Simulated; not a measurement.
# Al6Co5Ru: further runs on a relaxed guess, part 3 of 3

Aim: for this structure of Al6Co5Ru, see whether it has a gap, which orbitals make up the states near it and how charge is shared, tighten the relaxation and compute its phonons.

DFT PBE, scalar-relativistic, plane waves, PAW.

## Step 6: Force constants and dispersion

Contents of input.yaml:

```yaml
crystal:
  lattice:
    - [4.0796452428, 0.0, 0.0]
    - [0.0, 4.0796452428, 0.0]
    - [0.0, 0.0, 8.6426422016]
  atoms:
    - { symbol: Al, position: [0.5, 0.0, 0.0] }
    - { symbol: Al, position: [0.5, 0.0, 0.3291254915] }
    - { symbol: Al, position: [0.5, 0.0, 0.6708745085] }
    - { symbol: Al, position: [0.0, 0.5, 0.0] }
    - { symbol: Al, position: [0.0, 0.5, 0.3291254915] }
    - { symbol: Al, position: [0.0, 0.5, 0.6708745085] }
    - { symbol: Co, position: [0.5, 0.5, 0.1624670815] }
    - { symbol: Co, position: [0.5, 0.5, 0.8375329185] }
    - { symbol: Co, position: [0.0, 0.0, 0.1634646326] }
    - { symbol: Co, position: [0.0, 0.0, 0.5] }
    - { symbol: Co, position: [0.0, 0.0, 0.8365353674] }
    - { symbol: Ru, position: [0.5, 0.5, 0.5] }
basis:
  ecutwfc: 420
kpoints:
  mp_grid: { grid: [10, 10, 6] }
hamiltonian:
  xc: pbe
scf:
  occupations: { method: fermi_dirac, width: 0.15 }
output:
  eigenvalues: true
phonons:
  method: dfpt
  qmesh: [2, 2, 1]
  temperatures: { t_max: 1000, t_step: 100 }
  qpath:
    path:
      - [[0.0, 0.0, 0.0], [0.0, 0.5, 0.0], [0.5, 0.5, 0.0], [0.0, 0.0, 0.0], [0.0, 0.0, 0.5], [0.0, 0.5, 0.5], [0.5, 0.5, 0.5], [0.0, 0.0, 0.5]]
      - [[0.0, 0.5, 0.0], [0.0, 0.5, 0.5]]
      - [[0.5, 0.5, 0.0], [0.5, 0.5, 0.5]]
    npoints: 8
```

Command:

```sh
$ dft run input.yaml --threads 4 --pin off --max-ram 8192MiB --backend cpu --events-out ev --progress --plain --runs-dir out
```

The program printed:

```text
Warning: RAYON_NUM_THREADS=4 ignored (pool sized by the plan → 4); use --threads N
band count auto-derived: 73 (N_el = 119.0; filled up to band 60; 72 by the electrons, moments and atoms)
Engine: dft, x86_64-unknown-linux-gnu
Pseudopotentials: kind: paw
Pseudopotential: Al, paw, valence charge 3, recommended cutoff 420 eV (normal), Al.paw
Pseudopotential: Co, paw, valence charge 17, recommended cutoff 420 eV (normal), Co.paw
Pseudopotential: Ru, paw, valence charge 16, recommended cutoff 420 eV (normal), Ru.paw
Functional definition: PBE
  parameter kappa = 0.804
  parameter beta = 0.06672455060314922
  exchange = pbe_x(kappa = kappa, mu = beta*pi^2/3)
  correlation = pbe_c(beta = beta)
Crystal: 12 atoms, lattice volume = 143.844 Å³
Basis set: ecut = 420 eV, 2789 PW (Γ), exchange–correlation on 60×60×120 points (8 copies of the dense FFT grid, shifted against one another)
Bands: 73, of which v1, the nominal top of the filled ones, is band 60 counted from 1 (59 counted from 0)
Symmetry: 16 space group operations
k-points: 84 of 600
Non-local potential: Al, projectors of the file, l = 0: 2, l = 1: 2, l = 2: 1
Non-local potential: Co, projectors of the file, l = 0: 3, l = 1: 2, l = 2: 3, l = 3: 1
Non-local potential: Ru, projectors of the file, l = 0: 3, l = 1: 2, l = 2: 2, l = 3: 1
PAW form: soft (Blöchl's): semilocal exchange-correlation on the pseudo side does not see the compensation charge
PAW one-centre angular grid: Al, 110 points (default); XC on 64 Gauss nodes
PAW one-centre angular grid: Co, 590 points (default); XC on 64 Gauss nodes
PAW one-centre angular grid: Ru, 590 points (default); XC on 64 Gauss nodes
Initial density: superposition of atomic densities (neutral atoms: chi_scale 0, normalization atom), corrected by the library's trained network
Initial wavefunctions: pseudopotential atomic-orbital guess
Functional: x = pbe(κ = 0.804, μ = 0.2195149727645171), c = pbe(β = 0.06672455060314922)
SCF iter   1: F=—  HF=-34741.917447 eV  |F-HF|=—  |Δ(HF+E_count)|=         —  Δρ=9.46e-3  dr2=1.24e-1  ethr=1.77e-3  ⟨swp⟩=9.1  Hψ=26297  notcnv=0  defer=1
preconditioner: auto → Kerker (q_TF=auto, 2.643 Å⁻¹)  [metal: Δε(μ)=0.014 eV  Ē_g=5.884 eV  σ=0.150 eV  W_gap=0.02  n_scr=46 (ndim 8)  ℏωp=26.1 eV  f_vac=0.000  D(μ)=4.55/eV (n_scr^D=38)]
SCF iter   2: F=—  HF=-34741.912369 eV  |F-HF|=—  |Δ(HF+E_count)|=   5.08e-3  Δρ=4.27e-3  dr2=3.09e-2  ethr=1.04e-4  ⟨swp⟩=1.0  Hψ=7056  notcnv=0  defer=1
SCF iter   3: F=—  HF=-34741.910555 eV  |F-HF|=—  |Δ(HF+E_count)|=   1.81e-3  Δρ=7.93e-4  dr2=1.01e-3  ethr=2.60e-5  ⟨swp⟩=1.0  Hψ=6096  notcnv=0  defer=1
SCF iter   4: F=—  HF=-34741.910542 eV  |F-HF|=—  |Δ(HF+E_count)|=   1.26e-5  Δρ=1.85e-4  dr2=2.19e-4  ethr=8.48e-7  ⟨swp⟩=2.3  Hψ=8443  notcnv=0  defer=1
SCF iter   5: F=—  HF=-34741.910529 eV  |F-HF|=—  |Δ(HF+E_count)|=   1.38e-5  Δρ=1.93e-4  dr2=5.03e-5  ethr=1.84e-7  ⟨swp⟩=1.7  Hψ=8437  notcnv=0  defer=1
SCF iter   6: F=—  HF=-34741.910527 eV  |F-HF|=—  |Δ(HF+E_count)|=   1.40e-6  Δρ=4.29e-5  dr2=6.40e-6  ethr=4.22e-8  ⟨swp⟩=2.5  Hψ=8534  notcnv=0  defer=1
SCF iter   7: F=—  HF=-34741.910529 eV  |F-HF|=—  |Δ(HF+E_count)|=   1.83e-6  Δρ=2.08e-5  dr2=7.60e-7  ethr=5.38e-9  ⟨swp⟩=1.1  Hψ=6207  notcnv=0  defer=1
SCF iter   8: F=—  HF=-34741.910529 eV  |F-HF|=—  |Δ(HF+E_count)|=   3.50e-8  Δρ=8.89e-6  dr2=9.64e-8  ethr=6.39e-10  ⟨swp⟩=1.3  Hψ=6231  notcnv=0  defer=1
SCF iter   9: F=—  HF=-34741.910529 eV  |F-HF|=—  |Δ(HF+E_count)|=   9.66e-9  Δρ=2.06e-6  dr2=6.47e-9  ethr=8.10e-11  ⟨swp⟩=1.2  Hψ=6117  notcnv=0  defer=1
SCF iter  10: F=—  HF=-34741.910529 eV  |F-HF|=—  |Δ(HF+E_count)|=   1.02e-9  Δρ=8.80e-7  dr2=1.41e-9  ethr=5.44e-12  ⟨swp⟩=2.0  Hψ=9767  notcnv=0  defer=1
SCF iter  11: F=—  HF=-34741.910529 eV  |F-HF|=—  |Δ(HF+E_count)|=  1.09e-10  Δρ=3.21e-7  dr2=1.62e-10  ethr=1.18e-12  ⟨swp⟩=1.0  Hψ=6099  notcnv=0  defer=1
SCF iter  12: F=-34741.910529 eV  HF=-34741.910529 eV  |F-HF|=1.46e-11  |Δ(HF+E_count)|=  1.46e-11  Δρ=4.49e-8  dr2=2.16e-12  ethr=1.00e-12  ⟨swp⟩=6.0  Hψ=28632  notcnv=0
SCF 1 converged in 12 iterations: F = -34741.910529 eV  dr2 = 2.16e-12
phonons: the bands overlap, so this run is a metal and interpolates without the dipole-dipole term. If the crystal is really an insulator or semiconductor, its LO-TO splitting is missing
NSCF: frozen V_eff on 84 k-points
NSCF: frozen V_eff on 144 k-points
DFPT response loops at q = (0, 0, 0) (fractional): preconditioner auto → Kerker (q_TF=auto, 2.643 Å⁻¹) (partly filled bands, converged f_vac=0.000); β = 1.00, the filter's whole step (`scf.mixing.beta` (0.50) is not read by the response loops under this deck's `scf.mixing.preconditioner`; to damp them name `kerker` or `kerker_dos`, under which they read `scf.mixing.beta`, and type it under 1.00, their step now; both keys bind the ground state too); Broyden in place of MSR1
NSCF: frozen V_eff on 288 k-points
DFPT response loops at q = (0, -0.5, 0) (fractional): mixed as the last ones told, above
NSCF: frozen V_eff on 288 k-points
DFPT response loops at q = (-0.5, -0.5, 0) (fractional): mixed as the last ones told, above
```

It took 78 min on 4 threads of Intel Xeon at 2.50GHz (Skylake/Cascade Lake), shared host.

The run hit its time limit, so its numbers aren't used.

## Step 7: Phonons at the zone centre

input.yaml, as its differences from that of step 6:

```diff
@@ -30,9 +30 @@
   method: dfpt
-  qmesh: [2, 2, 1]
-  temperatures: { t_max: 1000, t_step: 100 }
-  qpath:
-    path:
-      - [[0.0, 0.0, 0.0], [0.0, 0.5, 0.0], [0.5, 0.5, 0.0], [0.0, 0.0, 0.0], [0.0, 0.0, 0.5], [0.0, 0.5, 0.5], [0.5, 0.5, 0.5], [0.0, 0.0, 0.5]]
-      - [[0.0, 0.5, 0.0], [0.0, 0.5, 0.5]]
-      - [[0.5, 0.5, 0.0], [0.5, 0.5, 0.5]]
-    npoints: 8
```

Command:

```sh
$ dft run input.yaml --threads 4 --pin off --max-ram 8192MiB --backend cpu --events-out ev --progress --plain --runs-dir out
```

The program printed:

```text
Warning: RAYON_NUM_THREADS=4 ignored (pool sized by the plan → 4); use --threads N
band count auto-derived: 73 (N_el = 119.0; filled up to band 60; 72 by the electrons, moments and atoms)
zone centre: on kpoints.mp_grid the ground state, and the responses unless they are solved on pairs of k-points, stand on 144 of the mesh's 600 k-points, reduced under 4 symmetry operations, with k and −k counted as one. Each operation leaves every solved displacement unchanged or reverses it
[... 10 set-up lines as earlier in the session ...]
Crystal: 12 atoms, lattice volume = 143.844 Å³
Basis set: ecut = 420 eV, 2789 PW (Γ), exchange–correlation on 60×60×120 points (8 copies of the dense FFT grid, shifted against one another)
Bands: 73, of which v1, the nominal top of the filled ones, is band 60 counted from 1 (59 counted from 0)
[... 1 set-up line as earlier in the session ...]
k-points: 144 of 600 (irreducible under 4 space group operations, time reversal used)
[... 10 set-up lines as earlier in the session ...]
SCF iter   1: F=—  HF=-34741.917560 eV  |F-HF|=—  |Δ(HF+E_count)|=         —  Δρ=9.46e-3  dr2=1.24e-1  ethr=1.77e-3  ⟨swp⟩=8.9  Hψ=45015  notcnv=0  defer=2
preconditioner: auto → Kerker (q_TF=auto, 2.643 Å⁻¹)  [metal: Δε(μ)=0.014 eV  Ē_g=5.884 eV  σ=0.150 eV  W_gap=0.02  n_scr=46 (ndim 8)  ℏωp=26.1 eV  f_vac=0.000  D(μ)=4.55/eV (n_scr^D=38)]
SCF iter   2: F=—  HF=-34741.912375 eV  |F-HF|=—  |Δ(HF+E_count)|=   5.18e-3  Δρ=4.26e-3  dr2=3.09e-2  ethr=1.04e-4  ⟨swp⟩=1.0  Hψ=12097  notcnv=0  defer=2
SCF iter   3: F=—  HF=-34741.910557 eV  |F-HF|=—  |Δ(HF+E_count)|=   1.82e-3  Δρ=7.85e-4  dr2=1.01e-3  ethr=2.60e-5  ⟨swp⟩=1.0  Hψ=10448  notcnv=0  defer=2
SCF iter   4: F=—  HF=-34741.910551 eV  |F-HF|=—  |Δ(HF+E_count)|=   5.92e-6  Δρ=1.82e-4  dr2=2.13e-4  ethr=8.50e-7  ⟨swp⟩=2.3  Hψ=14437  notcnv=0  defer=2
SCF iter   5: F=—  HF=-34741.910538 eV  |F-HF|=—  |Δ(HF+E_count)|=   1.22e-5  Δρ=1.91e-4  dr2=4.92e-5  ethr=1.79e-7  ⟨swp⟩=1.9  Hψ=14932  notcnv=0  defer=2
SCF iter   6: F=—  HF=-34741.910534 eV  |F-HF|=—  |Δ(HF+E_count)|=   4.72e-6  Δρ=4.34e-5  dr2=6.31e-6  ethr=4.14e-8  ⟨swp⟩=2.5  Hψ=14439  notcnv=0  defer=2
SCF iter   7: F=—  HF=-34741.910529 eV  |F-HF|=—  |Δ(HF+E_count)|=   4.77e-6  Δρ=2.05e-5  dr2=7.36e-7  ethr=5.30e-9  ⟨swp⟩=1.1  Hψ=10482  notcnv=0  defer=2
SCF iter   8: F=—  HF=-34741.910529 eV  |F-HF|=—  |Δ(HF+E_count)|=   3.42e-8  Δρ=8.73e-6  dr2=9.33e-8  ethr=6.19e-10  ⟨swp⟩=1.3  Hψ=10664  notcnv=0  defer=2
SCF iter   9: F=—  HF=-34741.910529 eV  |F-HF|=—  |Δ(HF+E_count)|=   9.23e-9  Δρ=1.98e-6  dr2=6.07e-9  ethr=7.84e-11  ⟨swp⟩=1.1  Hψ=10503  notcnv=0  defer=2
SCF iter  10: F=—  HF=-34741.910529 eV  |F-HF|=—  |Δ(HF+E_count)|=  9.60e-10  Δρ=8.79e-7  dr2=1.41e-9  ethr=5.10e-12  ⟨swp⟩=2.1  Hψ=17093  notcnv=0  defer=2
SCF iter  11: F=—  HF=-34741.910529 eV  |F-HF|=—  |Δ(HF+E_count)|=  1.09e-10  Δρ=3.14e-7  dr2=1.56e-10  ethr=1.19e-12  ⟨swp⟩=1.0  Hψ=10462  notcnv=0  defer=2
SCF iter  12: F=-34741.910529 eV  HF=-34741.910529 eV  |F-HF|=1.46e-11  |Δ(HF+E_count)|=  7.28e-12  Δρ=4.41e-8  dr2=2.14e-12  ethr=1.00e-12  ⟨swp⟩=6.2  Hψ=49255  notcnv=0
SCF 1 converged in 12 iterations: F = -34741.910529 eV  dr2 = 2.14e-12
DFPT response loops at Γ: preconditioner auto → Kerker (q_TF=auto, 2.643 Å⁻¹) (partly filled bands, converged f_vac=0.000); β = 1.00, the filter's whole step (`scf.mixing.beta` (0.50) is not read by the response loops under this deck's `scf.mixing.preconditioner`; to damp them name `kerker` or `kerker_dos`, under which they read `scf.mixing.beta`, and type it under 1.00, their step now; both keys bind the ground state too); Broyden in place of MSR1
```

Run time: 26 min. Hardware: 4 threads of Intel Xeon at 2.50GHz (Skylake/Cascade Lake), shared host.

Time ran out before the run ended; nothing from it is used below.

## Step 8: Results

This closing draws on all 3 parts.

| quantity | value |
| --- | --- |
| gap | none (metal) |
| states at the Fermi level | 3.10 per eV per cell |

**Reading.** It comes out metallic. Of the projected weight within 0.25 eV of the Fermi level, the largest part is Co 3d (73 %). Spin polarisation is off in the runs that give these values; a magnetic solution could lie lower.
